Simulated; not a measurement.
# MgSc3: relaxation and properties

This session takes MgSc3 and sets out to relax cell and atoms and compute bands, density of states and charges.

Computed with an electronic-structure code (DFT r2SCAN, scalar-relativistic, plane waves, PAW, unless a step's input says otherwise).

2 further runs of the same task are left out: 2 that didn't finish.

## 1. The structure to begin with

Symmetry: P-6m2, No. 187, hexagonal system. Conventional cell: a = 3.281 Å, b = 3.281 Å, c = 10.645 Å, α = 90.00°, β = 90.00°, γ = 120.00°. Around Mg (site symmetry -6m2) lie 6 Mg at 3.28 Å and 6 Sc at 3.30 Å. Sc (site symmetry 3m) has 9 Sc at 3.23 to 3.28 Å and 3 Mg at 3.30 Å as nearest neighbours. Sc (site symmetry -6m2) has 12 Sc at 3.23 to 3.28 Å as nearest neighbours.

Structure file:

```
Mg Sc
1.0
     3.28073    0.00000    0.00000
    -1.64037    2.84120    0.00000
     0.00000    0.00000   10.64512
Mg Sc
1 3
Cartesian
  0.0000 0.0000 5.3226
  0.0000 1.8941 8.0230
  0.0000 0.0000 0.0000
  0.0000 1.8941 2.6221
```

Source of the structure: the Materials Project (structure only).

## 2. A first look at the start

The input, input.yaml:

```yaml
crystal:
  lattice:
    - [3.2807328068, 0.0, 0.0]
    - [-1.6403664034, 2.8411979537, 0.0]
    - [0.0, 0.0, 10.64512152]
  atoms:
    - { symbol: Mg, position: [0.0, 0.0, 0.5] }
    - { symbol: Sc, position: [0.33333333, 0.66666667, 0.75368042], spin: 1.0 }
    - { symbol: Sc, position: [0.0, 0.0, 0.0], spin: 1.0 }
    - { symbol: Sc, position: [0.33333333, 0.66666667, 0.24631958], spin: 1.0 }
basis:
  ecutwfc: 500
kpoints:
  mp_grid: { grid: [6, 6, 2] }
hamiltonian:
  xc: r2scan
scf:
  occupations: { method: gaussian, width: 0.1 }
  lower_state_search: "off"
output:
  forces: true
  stress: true
  eigenvalues: true
  populations: true
magnetization:
  spin_polarized: true
```

Run with:

```
> dft run input.yaml --threads 1 --pin off --max-ram 2560MiB --backend cpu --events-out ev --progress --plain --runs-dir out
```

What it wrote (excerpt; [...] marks lines left out):

```text
[...]
this state was not tested for a lower state beside it, because the mixer in use, unlike msr1, does not test its closes by its own steps (another_mixer; see scf.mixing.algorithm and scf.lower_state_search)
SCF converged after 25 iterations
Magnetization: 1.7977 μB (22.3989 up, 20.6011 down)
Absolute magnetization: 1.8652 μB (∫|ρ↑−ρ↓|, with the PAW one-centre terms)
Spin contamination: 0.0521 ħ² per cell (⟨S²⟩ above its minimum at these occupations)
Per-site moments (μB) at R_I (Å): [(0.01846547572507409, 1.3533022828007548), (0.36003244207212465, 1.3343054609814675), (0.43380444408056845, 1.3343054609814675), (0.36003244207212515, 1.3343054609814677)]
Free energy (F): -8348.054312 eV
[...]
E sigma→0 (E₀):  -8348.046325 eV
Entropy (-TS):   -0.015976 eV (-3.994 meV/atom)
Fermi energy:    8.236754 eV
[...]
--- Forces (eV/Å), atoms counted from 1 ---
  atom   1  Mg     0.00000000    -0.00000000     0.00000000
  atom   2  Sc     0.00000000     0.00000000     0.00512624
  atom   3  Sc    -0.00000000    -0.00000000     0.00000000
  atom   4  Sc     0.00000000     0.00000000    -0.00512624
[...]
--- Stress (GPa, compression-positive) ---
       -0.480684       0.000000       0.000000
       -0.000000      -0.480684       0.000000
        0.000000       0.000000       0.230676
  P = ⅓ Tr σ = -0.2436 GPa (-2.436 kbar)
--- Band table (eV; the first three rows and the last of 28) ---
[...]
--- Löwdin populations: 4 sites ---
  site symbol       q [e]    m [muB]
     0     Mg      9.2041    -0.0018
     1     Sc     10.9674     0.4857
     2     Sc     10.8506     0.5788
     3     Sc     10.9674     0.4857
  spilling = 0.023499 (of n_electrons = 43.000000)
```

Wall time 57 s (1 thread of Arm Neoverse V1, shared host); peak memory 0.53 GiB.

By site:

```csv
atom,moment in the atom's sphere (μB),Löwdin electrons
Mg1,0.02,9.20
Sc2,0.36,10.97
Sc3,0.43,10.85
Sc4,0.36,10.97
```

The Löwdin counts miss 1.01 of the 43 electrons, which the atomic orbitals do not span, so they are no charges.

The probe gives pressure -0.2 GPa, largest force 0.01 eV/Å, gap on this mesh none (metal). The gap decides the next run's mesh: 15×15×4 points.

## 3. Relaxing cell and atoms

The input, input.yaml:

```yaml
crystal:
  lattice:
    - [3.2807328068, 0.0, 0.0]
    - [-1.6403664034, 2.8411979537, 0.0]
    - [0.0, 0.0, 10.64512152]
  atoms:
    - { symbol: Mg, position: [0.0, 0.0, 0.5] }
    - { symbol: Sc, position: [0.33333333, 0.66666667, 0.75368042], spin: 0.4 }
    - { symbol: Sc, position: [0.0, 0.0, 0.0], spin: 0.48 }
    - { symbol: Sc, position: [0.33333333, 0.66666667, 0.24631958], spin: 0.4 }
basis:
  ecutwfc: 500
kpoints:
  mp_grid: { grid: [15, 15, 4] }
hamiltonian:
  xc: r2scan
scf:
  occupations: { method: gaussian, width: 0.1 }
output:
  forces: true
  stress: true
  eigenvalues: true
  populations: true
magnetization:
  spin_polarized: true
relax:
  adjacent_minimum: "off"
  f_tol: 0.005
  max_steps: 80
  cell: { stress_tol: 0.05 }
```

Run with:

```
> dft run input.yaml --threads 1 --pin off --max-ram 2560MiB --backend cpu --events-out ev --progress --plain --runs-dir out
```

What it wrote (excerpt; [...] marks lines left out):

```text
Warning: RAYON_NUM_THREADS=1 ignored (pool sized by the plan → 1); use --threads N
[...]
Pseudopotentials: kind: paw
Pseudopotential: Mg, paw, valence charge 10, recommended cutoff 500 eV (meta_gga), Mg.paw
Pseudopotential: Sc, paw, valence charge 11, recommended cutoff 500 eV (meta_gga), Sc.paw
Functional definition: r2SCAN
[...]
Crystal: 4 atoms, lattice volume = 99.225 Å³
Basis set: ecut = 500 eV, 2481 PW (Γ), exchange–correlation on 96×96×320 points (64 copies of the dense FFT grid, shifted against one another)
Bands: 27, of which v1, the nominal top of the filled ones, is band 22 counted from 1 (21 counted from 0)
Symmetry: 12 space group operations
Space group: P-6m2 (ITA 187), of the structure as read, at distance tolerance 4.6e-5 Å
Magnetic group: BNS 187.209 (UNI 1439), of the structure as read, at distance tolerance 4.6e-5 Å
k-points: 81 of 900 (time reversal used)
[...]
[... band rows left out ...]
[...]
--- Relaxed structure (3 steps of the walk, 3 accepted, 1 SCFs on fresh bases) ---
  F+E_penalty+E_count = -8348.04420132 eV   max|allowed force component| = 1.195e-3 eV/Å   (the final SCF, on the basis selected at the relaxed cell)
  cell:  # Å, volume = 98.7220 Å³
    - [3.2667727626247713, 0.0, 0.0]
    - [-1.6333863813123857, 2.8291082008241237, 0.0]
    - [0.0, 0.0, 10.681821856117846]
  atoms:
    - { symbol: Mg, position: [-1.8503717008154222e-17, -9.25185860747469e-18, 0.49999999999999994] }
    - { symbol: Sc, position: [0.3333333333333333, 0.6666666666666666, 0.7548122820002804] }
    - { symbol: Sc, position: [-1.8503717008154228e-17, -9.2518586074747e-18, 9.166470795130519e-20] }
    - { symbol: Sc, position: [0.3333333333333333, 0.6666666666666666, 0.24518771799971972] }
--- Löwdin populations: 4 sites ---
  site symbol       q [e]    m [muB]
     0     Mg      9.2147     0.0128
     1     Sc     10.9621     0.0985
     2     Sc     10.8680     0.4846
     3     Sc     10.9621     0.0985
  spilling = 0.023095 (of n_electrons = 43.000000)
```

Run time: 13 min. Hardware: 1 thread of Arm Neoverse V1, shared host; peak memory 0.82 GiB.

Step by step:

```csv
step,energy from step 1 (eV/cell),largest force component (eV/Å),pressure (GPa),volume (Å³)
1,0.0000,0.0411,-0.26,99.23
2,-0.0021,0.0100,0.07,98.60
3,-0.0021,0.0012,0.00,98.72
4,-0.0019,0.0012,-0.01,98.72
```

Step 1 is the start. Step 4 repeats the geometry before it on a plane-wave basis chosen anew for that cell, so its energy need not be comparable with the rows above.

|  | before | after | change |
| --- | --- | --- | --- |
| a (Å) | 3.281 | 3.267 | -0.4 % |
| b (Å) | 3.281 | 3.267 | -0.4 % |
| c (Å) | 10.645 | 10.682 | +0.3 % |
| volume (Å³/atom) | 24.81 | 24.68 | -0.5 % |
| shortest distance (Å) | 3.235 | 3.227 | -0.2 % |
| space group (0.01 Å) | P-6m2 | P-6m2 | same |

The run keeps the 12 symmetry operations of the start, so it could not have lowered the symmetry.

Site by site:

```csv
atom,moment in the atom's sphere (μB),Löwdin electrons
Mg1,0.00,9.21
Sc2,0.09,10.96
Sc3,0.37,10.87
Sc4,0.09,10.96
```

The Löwdin counts miss 0.99 of the 43 electrons, which the atomic orbitals do not span, so they are no charges.

## 4. Bands, states and charges

The input, input.yaml:

```yaml
crystal:
  lattice:
    - [3.2667727626, 0.0, 0.0]
    - [-1.6333863813, 2.8291082008, 0.0]
    - [0.0, 0.0, 10.6818218561]
  atoms:
    - { symbol: Mg, position: [0.0, 0.0, 0.5] }
    - { symbol: Sc, position: [0.3333333333, 0.6666666667, 0.754812282] }
    - { symbol: Sc, position: [0.0, 0.0, 0.0], spin: 0.41 }
    - { symbol: Sc, position: [0.3333333333, 0.6666666667, 0.245187718] }
basis:
  ecutwfc: 500
kpoints:
  mp_grid: { grid: [15, 15, 4] }
  band_path:
    path:
      - [[0.0, 0.0, 0.0], [0.5, 0.0, 0.0], [0.33333333, 0.33333333, 0.0], [0.0, 0.0, 0.0], [0.0, 0.0, 0.5], [0.5, 0.0, 0.5], [0.33333333, 0.33333333, 0.5], [0.0, 0.0, 0.5]]
      - [[0.5, 0.0, 0.5], [0.5, 0.0, 0.0]]
      - [[0.33333333, 0.33333333, 0.5], [0.33333333, 0.33333333, 0.0]]
    npoints: 14
hamiltonian:
  xc: r2scan
scf:
  occupations: { method: gaussian, width: 0.1 }
  n_extra_bands: 10
output:
  forces: true
  stress: true
  eigenvalues: true
  populations: true
  dos: { projected: true, de: 0.02, nscf_kmesh: { grid: [23, 23, 6] } }
  bader: true
  write_density: true
  write_potential: true
  elf: true
  volumetric_format: npy
magnetization:
  spin_polarized: true
checkpoint:
  read: start.run
  write: ck
  compress: false
  write_wavefunctions: false
  write_every: 100000
```

Run with:

```
> dft run input.yaml --threads 1 --pin off --max-ram 2560MiB --backend cpu --events-out ev --progress --plain --runs-dir out
```

What it wrote (excerpt; [...] marks lines left out):

```text
Warning: checkpoint.read: spin seed differs: saved ffb9349f041d…, current e574b209098d…; the loaded state replaces the seed-built initial guess (but the starting_ns of a DFT+U solve that opens without the state's occupation matrices), so the run may converge into the producing seed's [...]
Warning: RAYON_NUM_THREADS=1 ignored (pool sized by the plan → 1); use --threads N
scf.n_extra_bands = 10 over 22 filled bands (N_el = 43.0): the run solves 32 bands
[...]
[... 4 set-up lines as earlier in the session ...]
[...]
Crystal: 4 atoms, lattice volume = 98.722 Å³
Basis set: ecut = 500 eV, 2445 PW (Γ), exchange–correlation on 96×96×320 points (64 copies of the dense FFT grid, shifted against one another)
Bands: 32, of which v1, the nominal top of the filled ones, is band 22 counted from 1 (21 counted from 0)
[... 1 set-up line as earlier in the session ...]
[...]
--- Stress (GPa, compression-positive) ---
       -0.002415       0.000000       0.000000
        0.000000      -0.002415       0.000000
        0.000000       0.000000      -0.011733
  P = ⅓ Tr σ = -0.0055 GPa (-0.055 kbar)
--- Band table (eV; the first three rows and the last of 162) ---
[...]
--- Löwdin populations: 4 sites ---
  site symbol       q [e]    m [muB]
     0     Mg      9.2147     0.0128
     1     Sc     10.9621     0.0985
     2     Sc     10.8680     0.4846
     3     Sc     10.9621     0.0985
  spilling = 0.023095 (of n_electrons = 43.000000)
--- Bader charges: 4 sites ---
  site symbol  charge [e]  shift [e] shared [e]    m [muB]
     0     Mg     -0.0863     0.0000    -0.3236    -0.0161
     1     Sc      0.3781     0.0000     0.1048     0.0926
     2     Sc      0.5141     0.0000     0.1140     0.5102
     3     Sc      0.3781     0.0000     0.1048     0.0926
  maxima off the nuclei: 3, with 1.1841 electrons
  on the straight line to a nucleus their density falls by 3.2e-3 to 5.2e-3 of itself; PAW files or a low cutoff
  can make one that falls by little (a run on other files and one at a higher cutoff tell): if they did, read the shared
  charge, to which what the maxima have on the atom's side is counted
  estimated error of the sums over rays = 7.7e-4 e
```

Wall time 6.3 min (1 thread of Arm Neoverse V1, shared host); peak memory 1.1 GiB.

start.run is the saved state of the run that this one goes on from.

Site by site:

```csv
atom,moment in the atom's sphere (μB),Löwdin electrons
Mg1,0.00,9.21
Sc2,0.09,10.96
Sc3,0.37,10.87
Sc4,0.09,10.96
```

The Löwdin counts miss 0.99 of the 43 electrons, which the atomic orbitals do not span, so they are no charges.

From bands.tsv, the levels nearest the Fermi level at the path's corners, in eV from the Fermi level:

```tsv
point	band 20 dn	band 21 up	band 21 dn	band 22 up	band 23 up	band 22 dn	band 24 up	band 23 dn
Γ	-1.52	-0.56	-0.55	0.51	1.24	0.90	1.46	1.54
M	-1.27	-0.84	-0.50	-0.65	-0.26	-0.22	0.04	0.15
K	-0.41	-0.41	-0.26	-0.27	-0.27	-0.19	-0.05	0.18
Γ	-1.52	-0.56	-0.55	0.51	1.24	0.90	1.46	1.54
A	-2.69	-0.41	-0.21	0.40	1.31	0.79	1.46	1.61
L	-1.25	-0.83	-0.51	-0.75	-0.24	-0.20	0.20	0.10
H	-0.34	-0.62	-0.32	-0.47	-0.27	-0.18	0.23	0.21
A	-2.69	-0.41	-0.21	0.40	1.31	0.79	1.46	1.61
L	-1.25	-0.83	-0.51	-0.75	-0.24	-0.20	0.20	0.10
M	-1.27	-0.84	-0.50	-0.65	-0.26	-0.22	0.04	0.15
H	-0.34	-0.62	-0.32	-0.47	-0.27	-0.18	0.23	0.21
K	-0.41	-0.41	-0.26	-0.27	-0.27	-0.19	-0.05	0.18
```

Counts of states by energy window (eV from the Fermi level), total and by projection:

```csv
from,to,total,Mg 3s,Sc 4s,Sc 3d
-6,-5,0.39,0.19,0.18,0.01
-5,-4,0.70,0.23,0.41,0.03
-4,-3,1.05,0.25,0.63,0.12
-3,-2,1.68,0.24,0.83,0.49
-2,-1,2.91,0.18,0.70,1.78
-1,0,4.24,0.11,0.21,3.28
0,1,5.34,0.07,0.16,4.35
1,2,5.72,0.04,0.11,5.22
```

The solved bands begin to run out at 3.0 eV, so nothing above is shown.

A further 32 or so states lie below the table's range.

Density in a lattice plane of the grid's cell (edges 3.27 and 10.68 Å, at 1.000 of the third edge), which holds Mg and Sc.

Ten even steps from '0' (0.09 e/Å³) to '9' (31.50 e/Å³):
```
10000000
00000000
00000000
00000000
00000000
00000000
00000000
00000000
10000000
92000002
10000000
00000000
00000000
00000000
00000000
00000000
00000000
00000000
10000000
21000001
```
Columns run along the first of these edges and rows up along the second, over one cell in 8 and 20 even steps from the bottom left corner. Atoms in the plane (fractional): Mg at (0.00, 0.50), Sc at (0.00, 0.00).

ELF in the same plane.

Ten even steps from ' ' (0.00) to '@' (0.77):
```
@@@@--::++::--@@
::..::++##++::..
####++--::--++##
@@%%::......::%%
@@**....--....**
@@##::  ..  ::##
@@@@**--::--**@@
::--**********--
==--  ++**++  --
::++..--**--..++
==--  ++**++  --
::--**********--
@@@@**--::--**@@
@@##::  ..  ::##
@@**....--....**
@@%%::......::%%
####++--::--++##
::..::++##++::..
@@@@--::++::--@@
  ####..--..####
```
Columns run along the first of these edges and rows up along the second, over one cell in 8 and 20 even steps from the bottom left corner. Atoms in the plane (fractional): Mg at (0.00, 0.50), Sc at (0.00, 0.00).

Both are smooth fields of the valence electrons: close to the nuclei they are not physical.

Spin density (up less down) in a lattice plane of the grid's cell (edges 3.27 and 10.68 Å, at 1.000 of the third edge), which holds Mg and Sc.

Ten even steps from '0' (-0.02 e/Å³) to '9' (0.17 e/Å³):
```
42122212
21111111
22111112
32210122
33210123
22100012
11000001
00000000
10011100
10111110
10011100
00000000
11000001
22100012
33210123
32210122
22111112
21111111
42122212
97322237
```
Columns run along the first of these edges and rows up along the second, over one cell in 8 and 20 even steps from the bottom left corner. Atoms in the plane (fractional): Mg at (0.00, 0.50), Sc at (0.00, 0.00).

Outside the cores ELF peaks at 0.82 between the atoms, 2.2 Å from Sc.

## 5. Outcome

| quantity | value |
| --- | --- |
| relaxed cell | a = 3.267 Å, b = 3.267 Å, c = 10.682 Å, α = 90.00°, β = 90.00°, γ = 120.00° |
| space group (0.01 Å) | P-6m2 (No. 187) |
| volume | 24.68 Å³/atom |
| total moment | 0.82 μB/cell |
| gap | none (metal) |
| states at the Fermi level | 4.95 per eV per cell |

In words: Relaxation lowered the volume by 0.5 %. Bands cross the Fermi level: a metal at this level of theory. Of the projected weight within 0.25 eV of the Fermi level, the largest part is Sc 3d (93 %). The projections leave out shells that the potentials don't hold, such as empty d states. The magnetic state reached may not be the lowest one. The small moment in this metal comes from r2SCAN alone, which enlarges such moments; no other functional was run here.
